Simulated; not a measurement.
Debugging a charge-density difference against the sublattices of Sr3Zn, space group Pm-3m (unnamed code's Python interface).

The script, `drho_sr3zn.py`:
```python
"""Density difference of Sr3Zn against its sublattices."""

import dft as az
import numpy as np

vectors0 = np.array([
    [5.479942, 0.0, 0.0],
    [0.0, 5.479942, 0.0],
    [0.0, 0.0, 5.479942],
])
sites = [
    ("Sr", (0.5, 0.0, 0.5)),
    ("Sr", (0.5, 0.5, 0.0)),
    ("Sr", (0.0, 0.5, 0.5)),
    ("Zn", (0.0, 0.0, 0.0)),
]


def build(cell):
    crystal = az.Crystal(lattice=az.Lattice.of(cell))
    for symbol, position in sites:
        crystal = crystal.atom(symbol, position)
    return crystal


def main() -> None:
    # one cutoff and one grid for all runs, so that the fields can be subtracted
    def solve(crystal):
        return (
            crystal.calculation()
            .functional("pbe")
            .occupations("smearing")  # the run then minimises F = E - TS
            .basis(460, grid_basis="typed")
            .kpoints(4, 4, 4)  # the mesh must be finer for metals
            .density()
            .run(threads=1)
        )


    whole = solve(build(vectors0))
    difference = whole.density().channels[0].density_e_per_ang3.copy()
    binding = whole.report["free_energy_ev"]
    for element in ["Sr", "Zn"]:
        part = az.Crystal(lattice=az.Lattice.of(vectors0))
        for symbol, position in sites:
            if symbol == element:
                part = part.atom(symbol, position)
        alone = solve(part)
        difference -= alone.density().channels[0].density_e_per_ang3
        binding -= alone.report["free_energy_ev"]
        print(f"{element} sublattice: {alone.report['n_electrons']:g} electrons, {alone.report['n_iterations']} iterations")

    voxel = abs(np.linalg.det(vectors0)) / difference.size
    print(f"energy of the crystal less its unpolarised sublattices: {binding / len(sites):.4f} eV/atom")
    print(f"net charge of the difference {difference.sum() * voxel:.5f} e, charge rearranged {0.5 * np.abs(difference).sum() * voxel:.3f} e")
    print(f"extremes {difference.min():.4f} and {difference.max():.4f} e/A^3")
    for (symbol, position) in sites:
        index = tuple(int(round(p * n)) % n for p, n in zip(position, difference.shape))
        print(f"  change of the pseudo-density at the grid point nearest {symbol}: {difference[index]:+.4f} e/A^3")


if __name__ == "__main__":
    main()
```

```console
$ python drho_sr3zn.py
Traceback (most recent call last):
  File "drho_sr3zn.py", line 63, in <module>
    main()
    ~~~~^^
  File "drho_sr3zn.py", line 40, in main
    whole = solve(build(vectors0))
  File "drho_sr3zn.py", line 32, in solve
    .occupations("smearing")  # the run then minimises F = E - TS
     ~~~~~~~~~~~^^^^^^^^^^^^
  ...
dft.errors.InputError: .occupations('smearing'): not one of fermi_dirac, gaussian, methfessel_paxton, cold, fixed, tetrahedron, tetrahedron_uncorrected, explicit  [scf.occupations.method]
$ echo $?
1
```
(Library frames cut from the traceback.)

Why does it end like this?

The fault: the smearing's name isn't one that the program knows. The correction:

```diff
--- before
+++ after
@@ -31,3 +31,3 @@
             .functional("pbe")
-            .occupations("smearing")  # the run then minimises F = E - TS
+            .occupations("fermi_dirac", width=0.05)  # the run then minimises F = E - TS
             .basis(460, grid_basis="typed")
```

With that change:

```console
$ python drho_sr3zn.py
Sr sublattice: 30 electrons, 8 iterations
Zn sublattice: 12 electrons, 6 iterations
energy of the crystal less its unpolarised sublattices: -0.5217 eV/atom
net charge of the difference -0.00000 e, charge rearranged 0.367 e
extremes -0.0437 and 0.0105 e/A^3
  change of the pseudo-density at the grid point nearest Sr: -0.0130 e/A^3
  change of the pseudo-density at the grid point nearest Sr: -0.0130 e/A^3
  change of the pseudo-density at the grid point nearest Sr: -0.0130 e/A^3
  change of the pseudo-density at the grid point nearest Zn: +0.0044 e/A^3
```

Caveats:
- Densities and potentials on the grid are those of the valence electrons, and inside the cores they hang on the potentials used.
- The structure comes from a database of computed cells and needn't be a stable or known phase.
- Charge moved counts every rearrangement, bonding and polarisation too, and is no transfer between atoms; the bare sublattices are artificial references. Values near the nuclei depend on the potentials.
- Hardware and time: 4.4 s on 1 thread of Arm Neoverse V2, with other jobs on the host, peak memory 0.43 GiB.
